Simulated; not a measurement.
# Mg2NCl: a jump into a vacancy on the N sites

The task, for Mg2NCl: find the energy that an atom of N needs to jump into a neighbouring vacancy.

Program: an electronic-structure code. Level of theory: DFT PBE, scalar-relativistic, plane waves, PAW. These are calculated values, not measurements.

2 further runs of the same task are left out: 2 set aside as unsound or not needed.

### Step 1. The system as given

Symmetry: R-3m, No. 166, trigonal system. The conventional cell has a = 6.639 Å, b = 6.639 Å, c = 18.023 Å, α = 90.00°, β = 90.00°, γ = 120.00°. Around Mg (site symmetry 3m) lie 3 N at 2.17 Å and 3 Cl at 2.76 Å. Mg (site symmetry m) has 2 N at 2.17 Å and 3 Cl at 2.76 Å as nearest neighbours. N (site symmetry 2/m) has 6 Mg at 2.17 Å as nearest neighbours. Cl (site symmetry -3m) is surrounded by 6 Mg at 2.76 Å. Around Cl (site symmetry 2/m) lie 6 Mg at 2.76 Å.

The input asks for a charge of +3 e on the cell.

Coordinates:

```
Mg N Cl
1.0
     3.31934    5.74926    0.00000
    -3.31934    5.74926    0.00000
     0.00000    3.83284    6.00766
Mg N Cl
8 3 4
Direct
  0.77721 0.77721 0.66836
  0.77721 0.27721 0.66836
  0.27721 0.77721 0.66836
  0.27721 0.27721 0.66836
  0.22279 0.22279 0.33164
  0.22279 0.72279 0.33164
  0.72279 0.22279 0.33164
  0.72279 0.72279 0.33164
  0.50000 0.00000 0.50000
  0.00000 0.50000 0.50000
  0.00000 0.00000 0.50000
  0.00000 0.00000 0.00000
  0.00000 0.50000 0.00000
  0.50000 0.00000 0.00000
  0.50000 0.50000 0.00000
```

It goes back to an entry of the Materials Project, which need not be the stable form.

It is built from the cell relaxed beforehand with the same method (14.33 Å³/atom).

### Step 2. Setting up the jump

The supercell lacks one N atom, at fractional position (0.500, 0.500, 0.500), and holds 15 atoms and a charge of +3 e on a uniform background. Atom 9 (N), 3.32 Å away, is to jump into the empty site. The cell is fixed.

### Step 3. Relaxing around the vacancy

The input, input.yaml:

```yaml
crystal:
  lattice:
    - [3.3193356117, 5.7492579268, 0.0]
    - [-3.3193356117, 5.7492579268, 0.0]
    - [0.0, 3.8328386179, 6.0076557002]
  atoms:
    - { symbol: Mg, position: [0.7772117318, 0.7772117318, 0.6683648046] }
    - { symbol: Mg, position: [0.7772117318, 0.2772117318, 0.6683648046] }
    - { symbol: Mg, position: [0.2772117318, 0.7772117318, 0.6683648046] }
    - { symbol: Mg, position: [0.2772117318, 0.2772117318, 0.6683648046] }
    - { symbol: Mg, position: [0.2227882682, 0.2227882682, 0.3316351954] }
    - { symbol: Mg, position: [0.2227882682, 0.7227882682, 0.3316351954] }
    - { symbol: Mg, position: [0.7227882682, 0.2227882682, 0.3316351954] }
    - { symbol: Mg, position: [0.7227882682, 0.7227882682, 0.3316351954] }
    - { symbol: "N", position: [0.5, 0.0, 0.5] }
    - { symbol: "N", position: [0.0, 0.5, 0.5] }
    - { symbol: "N", position: [0.0, 0.0, 0.5] }
    - { symbol: Cl, position: [1.0, 1.0, 0.0] }
    - { symbol: Cl, position: [0.0, 0.5, 0.0] }
    - { symbol: Cl, position: [0.5, 0.0, 0.0] }
    - { symbol: Cl, position: [0.5, 0.5, 0.0] }
total_charge: 3
basis:
  ecutwfc: 420
kpoints:
  mp_grid: { grid: [6, 6, 4] }
hamiltonian:
  xc: pbe
scf:
  occupations: { method: gaussian, width: 0.05 }
output:
  forces: true
  stress: true
  eigenvalues: true
  write_density: true
  write_potential: true
  elf: true
  volumetric_format: npy
relax:
  adjacent_minimum: "off"
  f_tol: 0.02
  max_steps: 50
```

Run with:

```console
> dft run input.yaml --threads 4 --pin off --max-ram 9216MiB --backend cpu --events-out ev --progress --plain --runs-dir out
```

The log of the run:

```text
Warning: crystal.symmetry: narrowed to the stabiliser of the k-point mesh — unitary ops 12 → 4; excluded 8 operations that carry a point of the 6×6×4 mesh (shift [0, 0, 0]) off the mesh (the run samples exactly the mesh kpoints.mp_grid names, as under crystal.symmetry.detect: false, and its converged state has the mesh's symmetry, not the crystal's; ε∞, the Born charges and the force constants of a linear response (`dielectric:` by the response, `phonons.method: dfpt`) are averaged over those of the crystal's operations that the state keeps within a tolerance, where `mesh_tensors`, `unaveraged_element` or `gamma_mean_max_change_ev_ang2` stands beside them; a row that `dielectric.field_direction` solves alone is averaged likewise, with nothing beside; a Γ-centred mesh of equal divisions is mapped onto itself by every operation and keeps the whole group, as does a half-shifted one under kpoints.further_shifts: images)
Warning: output.stress: scf.convergence.dr2_threshold = 1e-7 eV (the SCF's general default) is looser than the 1.5e-9 eV advised for a printed stress (1e-10 eV for each atom of the cell: 15). What an SCF threshold leaves in a stress goes as its square root, and in the free energy as the threshold itself, and one threshold admits the most on a small cell: of the crystals measured, under no hybrid functional and no lock of the moments, on runs that ended without the residual-converged pass, on stresses that held no estimate of that error, the worst erred by over 100 MPa in a component at 1e-7 eV an atom and by under 5 at 1e-10. Every solve of this run answers to scf.convergence.dr2_threshold, and the tensor of one is reported: a single SCF on the reported geometry and on this run's grids (its basis.xc_grid and basis.ecutrho_ratio typed), with scf.convergence.dr2_threshold at 1.5e-9 eV or tighter, prints it and tightens no other solve. Else set scf.convergence.dr2_threshold to 1.5e-9 eV or tighter. The threshold is an SCF's pass mark: one that does not reach it within its budget of iterations ends unconverged, or closes short of it on a stop that the run arms, and scf.convergence.dr2_threshold's page says what that costs each kind of run
Warning: RAYON_NUM_THREADS=4 ignored (pool sized by the plan → 4); use --threads N
Engine: dft, x86_64-unknown-linux-gnu
Pseudopotentials: kind: paw
Pseudopotential: Mg, paw, valence charge 10, recommended cutoff 420 eV (normal), Mg.paw
Pseudopotential: N, paw, valence charge 5, recommended cutoff 420 eV (normal), N.paw
Pseudopotential: Cl, paw, valence charge 7, recommended cutoff 420 eV (normal), Cl.paw
Functional definition: PBE
  parameter kappa = 0.804
  parameter beta = 0.06672455060314922
  exchange = pbe_x(kappa = kappa, mu = beta*pi^2/3)
  correlation = pbe_c(beta = beta)
Crystal: 15 atoms, lattice volume = 229.297 Å³
Basis set: ecut = 420 eV, 4449 PW (Γ), exchange–correlation on 90×90×96 points (8 copies of the dense FFT grid, shifted against one another)
Bands: 75, of which v1, the nominal top of the filled ones, is band 60 counted from 1 (59 counted from 0)
Symmetry: 4 space group operations
k-points: 47 of 144
Non-local potential: Mg, projectors of the file, l = 0: 3, l = 1: 2, l = 2: 1
Non-local potential: N, projectors of the file, l = 0: 2, l = 1: 2, l = 2: 1
Non-local potential: Cl, projectors of the file, l = 0: 2, l = 1: 2, l = 2: 2
PAW form: soft (Blöchl's): semilocal exchange-correlation on the pseudo side does not see the compensation charge
PAW one-centre angular grid: Mg, 110 points (default); XC on 64 Gauss nodes
PAW one-centre angular grid: N, 110 points (default); XC on 64 Gauss nodes
PAW one-centre angular grid: Cl, 110 points (default); XC on 64 Gauss nodes
Initial density: superposition of atomic densities (neutral atoms scaled as one to the charged cell's electrons: chi_scale 0, normalization atom), corrected by the library's trained network
Initial wavefunctions: pseudopotential atomic-orbital guess
Functional: x = pbe(κ = 0.804, μ = 0.2195149727645171), c = pbe(β = 0.06672455060314922)
SCF iter   1: F=—  HF=-20899.828714 eV  |F-HF|=—  |Δ(HF+E_count)|=         —  Δρ=6.05e-2  dr2=8.56e0  ethr=1.77e-3  ⟨swp⟩=6.0  Hψ=15011  notcnv=0  defer=121
preconditioner: auto → Kerker (q_TF=auto, 2.449 Å⁻¹)  [metal: Δε(μ)=0.041 eV  Ē_g=10.866 eV  σ=0.050 eV  W_gap=0.43  n_scr=58 (ndim 8)  ℏωp=18.4 eV  f_vac=0.000  D(μ)=2.45/eV (n_scr^D=14)]
SCF iter   2: F=—  HF=-20897.777436 eV  |F-HF|=—  |Δ(HF+E_count)|=    2.05e0  Δρ=3.25e-2  dr2=3.66e0  ethr=1.77e-3  ⟨swp⟩=2.2  Hψ=6768  notcnv=0  defer=472
SCF iter   3: F=—  HF=-20896.639255 eV  |F-HF|=—  |Δ(HF+E_count)|=    1.14e0  Δρ=7.04e-3  dr2=2.04e-1  ethr=1.77e-3  ⟨swp⟩=3.0  Hψ=5814  notcnv=0  defer=472
SCF iter   4: F=—  HF=-20896.585573 eV  |F-HF|=—  |Δ(HF+E_count)|=   5.37e-2  Δρ=2.87e-3  dr2=3.20e-2  ethr=1.70e-4  ⟨swp⟩=3.2  Hψ=6011  notcnv=0  defer=395
SCF iter   5: F=—  HF=-20896.580773 eV  |F-HF|=—  |Δ(HF+E_count)|=   4.80e-3  Δρ=8.89e-4  dr2=4.06e-3  ethr=2.67e-5  ⟨swp⟩=2.0  Hψ=3505  notcnv=0  defer=392
SCF iter   6: F=—  HF=-20896.580547 eV  |F-HF|=—  |Δ(HF+E_count)|=   2.26e-4  Δρ=3.62e-4  dr2=6.44e-4  ethr=3.39e-6  ⟨swp⟩=2.3  Hψ=4169  notcnv=0  defer=386
SCF iter   7: F=—  HF=-20896.580500 eV  |F-HF|=—  |Δ(HF+E_count)|=   4.69e-5  Δρ=1.37e-4  dr2=9.52e-5  ethr=5.37e-7  ⟨swp⟩=2.5  Hψ=5641  notcnv=0  defer=386
SCF iter   8: F=—  HF=-20896.580487 eV  |F-HF|=—  |Δ(HF+E_count)|=   1.34e-5  Δρ=5.16e-5  dr2=1.45e-5  ethr=7.93e-8  ⟨swp⟩=2.6  Hψ=5339  notcnv=0  defer=386
SCF iter   9: F=-20896.580483 eV  HF=-20896.580485 eV  |F-HF|=2.30e-6  |Δ(HF+E_count)|=   2.12e-6  Δρ=2.26e-5  dr2=3.37e-6  ethr=8.33e-9  ⟨swp⟩=17.0  Hψ=33893  notcnv=0
SCF 1 converged in 9 iterations: F = -20896.580483 eV  dr2 = 3.37e-6
relax step   1: F+E_penalty+E_count = -20896.58048259 eV  Δ(F+E_penalty+E_count) = +0.000e0 eV  max|allowed force component| = 2.453e0 eV/Å  Δτ_max = 0.0000 Å  (9 SCF iters, dr2 threshold 1.00e-5 eV, accepted)
[... 13 lines left out ...]
relax step   2: F+E_penalty+E_count = -20899.11061982 eV  Δ(F+E_penalty+E_count) = -2.530e0 eV  max|allowed force component| = 7.190e-1 eV/Å  Δτ_max = 0.1955 Å  (7 SCF iters, dr2 threshold 1.00e-4 eV, accepted)
[... 10 lines left out ...]
relax step   3: F+E_penalty+E_count = -20899.29731739 eV  Δ(F+E_penalty+E_count) = -1.867e-1 eV  max|allowed force component| = 1.538e-1 eV/Å  Δτ_max = 0.0771 Å  (6 SCF iters, dr2 threshold 3.23e-5 eV, accepted)
[... 9 lines left out ...]
relax step   4: F+E_penalty+E_count = -20899.30457532 eV  Δ(F+E_penalty+E_count) = -7.258e-3 eV  max|allowed force component| = 1.450e-1 eV/Å  Δτ_max = 0.0132 Å  (6 SCF iters, dr2 threshold 1.48e-6 eV, accepted)
[... 7 lines left out ...]
relax step   5: F+E_penalty+E_count = -20899.30807879 eV  Δ(F+E_penalty+E_count) = -3.503e-3 eV  max|allowed force component| = 1.595e-2 eV/Å  Δτ_max = 0.0190 Å  (5 SCF iters, dr2 threshold 1.31e-6 eV, accepted)
[... 6 lines left out ...]
relax step   6: F+E_penalty+E_count = -20899.30807919 eV  Δ(F+E_penalty+E_count) = -3.951e-7 eV  max|allowed force component| = 1.579e-2 eV/Å  Δτ_max = 0.0000 Å  (3 SCF iters, accepted)
SCF converged after 3 iterations
Free energy (F): -20899.308079 eV
Harris-Foulkes:  -20899.308079 eV  (|F-HF|=2.17e-8)
Internal energy: -20899.303862 eV  (E = F + TS)
E sigma→0 (E₀):  -20899.305970 eV
Entropy (-TS):   -0.004217 eV (-0.281 meV/atom)
Fermi energy:    6.841504 eV
--- Per-component energies (eV) ---
  E_band       = -2653.517233
  E_kinetic    = 1617.727864
  E_local      = -14117.590329  (includes V_loc(G=0)·N_el)
  E_nonlocal   = 1006.301418
  E_hartree    = 5052.298252
  E_xc         = -822.588706
  E_vxc        = -993.206729  (∫ρ·V_xc dr)
  E_paw        = -5357.703977  (= ΣΔE_a)
  E_vpaw       = -271.351466  (= ΣTr[D̂ρ^β])
  E_aug_tail   = 0.000606  (compensation charges beyond the density's cutoff)
  E_ewald      = -8277.748989
  E_smearing   = -0.004217  (= −TS)
  E_closure    = 0.000000  (closes the sum)
  E_deformation_potential = 41.334441  (in the stress; not in F)
  Σ components = -20899.308079   (vs F -20899.308079, Δ=0.00e0)
--- Forces (eV/Å), atoms counted from 1 ---
  atom   1  Mg     0.00000000    -0.00035435     0.01578838
  atom   2  Mg    -0.00017511     0.00020904     0.00323395
  atom   3  Mg     0.00017511     0.00020904     0.00323395
  atom   4  Mg     0.00000000    -0.00018870     0.00281226
  atom   5  Mg     0.00000000     0.00035435    -0.01578838
  atom   6  Mg     0.00017511    -0.00020904    -0.00323395
  atom   7  Mg    -0.00017511    -0.00020904    -0.00323395
  atom   8  Mg     0.00000000     0.00018870    -0.00281226
  atom   9  N      0.00000000     0.00000000     0.00000000
  atom  10  N      0.00000000     0.00000000     0.00000000
  atom  11  N      0.00000000     0.00000000     0.00000000
  atom  12  Cl     0.00000000     0.00000000     0.00000000
  atom  13  Cl    -0.00000000     0.00000000    -0.00000000
  atom  14  Cl     0.00000000     0.00000000    -0.00000000
  atom  15  Cl     0.00000000     0.00000000     0.00000000
  max |Σ_I F_I| component: 1.73e-18 eV/Å
--- Stress (GPa, compression-positive) ---
        8.482394       0.000000       0.000000
        0.000000       8.468866      -0.001863
        0.000000      -0.001864       4.521048
  P = ⅓ Tr σ = 7.1574 GPa (71.574 kbar)
--- Band table (eV; the first three rows and the last of 47) ---
  k-point 0: bands = ["-67.6331", "-67.6319", "-67.6307", "-67.6303", "-67.6300", "-67.6297", "-66.6758", "-66.6758", "-34.5067", "-34.4983", "-34.4834", "-34.4831", "-34.4784", "-34.4781", "-34.3734", "-34.3661", "-34.3634", "-34.3630", "-34.3623", "-34.3619", "-34.3245", "-34.3241", "-34.3211", "-34.3208", "-34.3162", "-34.3086", "-33.4625", "-33.4624", "-33.4229", "-33.4229", "-33.4227", "-33.4227", "-9.6939", "-8.5638", "-8.0541", "-8.0540", "-5.4562", "-4.7672", "-4.7668", "0.5120", "0.8574", "0.8574", "1.4852", "1.9427", "2.5661", "2.5661", "3.9044", "3.9045", "3.9555", "4.3172", "4.7484", "4.7485", "5.0701", "5.0702", "6.0551", "6.1253", "6.1395", "6.1398", "6.4604", "6.8553", "6.8559", "9.9422", "10.4534", "10.4535", "10.9584", "11.6512", "11.6512", "11.9943", "12.5821", "12.7269", "12.7269", "12.8121", "12.8123", "13.1615", "15.4106"]
[... 3 lines left out ...]
--- Relaxed structure (6 steps of the walk, 6 accepted, 0 SCFs on fresh bases) ---
  F+E_penalty+E_count = -20899.30807919 eV   max|allowed force component| = 1.579e-2 eV/Å
  atoms:
    - { symbol: Mg, position: [0.7700907317295596, 0.7700907317295596, 0.6896983554036983] }
    - { symbol: Mg, position: [0.8057678574506367, 0.25066657919305546, 0.6928805662449851] }
    - { symbol: Mg, position: [0.25066657919305546, 0.8057678574506367, 0.6928805662449851] }
    - { symbol: Mg, position: [0.2506704617469033, 0.2506704617469033, 0.6928785193046707] }
    - { symbol: Mg, position: [0.2299092682704404, 0.2299092682704404, 0.3103016445963015] }
    - { symbol: Mg, position: [0.19423214254936308, 0.7493334208069444, 0.30711943375501477] }
    - { symbol: Mg, position: [0.7493334208069444, 0.19423214254936308, 0.30711943375501477] }
    - { symbol: Mg, position: [0.7493295382530968, 0.7493295382530968, 0.3071214806953292] }
    - { symbol: N, position: [0.5, -5.551115123125783e-17, 0.4999999999999999] }
    - { symbol: N, position: [-5.551115123125783e-17, 0.5, 0.4999999999999999] }
    - { symbol: N, position: [0.0, 0.0, 0.4999999999999999] }
    - { symbol: Cl, position: [0.9999999999999998, 0.9999999999999998, -1.7325128777950246e-19] }
    - { symbol: Cl, position: [-4.840433446853629e-17, 0.49999999999999994, -1.7325128757755407e-19] }
    - { symbol: Cl, position: [0.49999999999999994, -4.840433446853629e-17, -1.7325128757755407e-19] }
    - { symbol: Cl, position: [0.4999999999999999, 0.4999999999999999, -1.7325128737560568e-19] }
```

Wall time 1.9 min (4 threads of AMD EPYC 7R43 (Zen 3), shared host); peak memory 1.1 GiB.

The steps of the relaxation:

```csv
step,E - E(step 1) (eV/cell),largest force component (eV/Å)
1,0.0000,2.4530
2,-2.5301,0.7190
3,-2.7168,0.1538
4,-2.7241,0.1450
5,-2.7276,0.0159
6,-2.7276,0.0158
```

Step 1 is the start.

Density in a lattice plane of the grid's cell (edges 6.64 and 7.13 Å, at 0.000 of the third edge), which holds N and Cl.

Ten even steps from '0' (-0.27 e/Å³) to '9' (3.45 e/Å³):
```
4453110113544531101135
4443110011244431100112
2222110001112221100011
1111110000011111100001
0111100000000000000000
1100001111110000001111
1111011112111100011111
3211111123432110011234
8521111125885211111258
9952111125999521111259
8852111112588521111125
3432110011234321111112
1111110001111211110111
1111100000011111100001
0000000000000000001111
1100001111110000011111
2110001122211100011222
4211001134442110011344
4531101135445311011354
0352111125303521111253
```
Columns run along the first of these edges and rows up along the second, over one cell in 22 and 20 even steps from the bottom left corner. Atoms in the plane (fractional): N at (0.50, 0.50), N at (1.00, 0.50), Cl at (0.00, 1.00), Cl at (0.50, 1.00).

ELF in the same plane.

Ten even steps from ' ' (0.01) to '@' (0.87):
```
**##@@@@%%--  --%%@@@@####@@@@%%--  ::%%@@@@
@@@@@@@@%%++..  ==%%@@@@@@@@@@@@++..  ==%%@@
%%@@@@@@##==..  ..--##%%@@@@@@##==..    --**
--++****==::..      ..--++****==::        ..
................::....  ........  ....::::..
==::      ..::++****++--..      ..::==++**++
%%**--    ..--##%%%%%%%%**--..  ..==**%%%%%%
@@@@##--    --##@@@@@@@@%%##--....==##@@@@@@
**@@@@**::..--##@@@@****%%@@##--..--##@@@@**
  ==@@%%++::::++%%@@==  ==@@%%++::::++%%@@==
****@@@@##--..--##@@%%****@@@@##--..::**@@@@
@@@@@@@@##==....--##%%@@@@@@@@##--    --##@@
%%%%%%%%**==..  ..--**%%%%%%%%##--..    --**
==++**++==::..      ..--++****++::..      ::
....::::....  ........  ....::..............
--..        ::==****++--..      ..::==****++
%%**--    ..==##@@@@@@%%##--..  ..==##@@@@@@
@@@@%%==  ..++@@@@@@@@@@@@%%==  ..++%%@@@@@@
**@@@@%%::  --%%@@@@####@@@@%%--  --%%@@@@##
..**@@@@**....##@@@@**::**@@@@##....**@@@@**
```
Columns run along the first of these edges and rows up along the second, over one cell in 22 and 20 even steps from the bottom left corner. Atoms in the plane (fractional): N at (0.50, 0.50), N at (1.00, 0.50), Cl at (0.00, 1.00), Cl at (0.50, 1.00).

Both are smooth fields of the valence electrons: close to the nuclei they are not physical.

The highest ELF values outside the cores: 0.88 in the shell around Cl, 0.8 Å from Cl; 0.85 in the shell around N, 0.7 Å from N.

(Continued in part 2 of 4.)
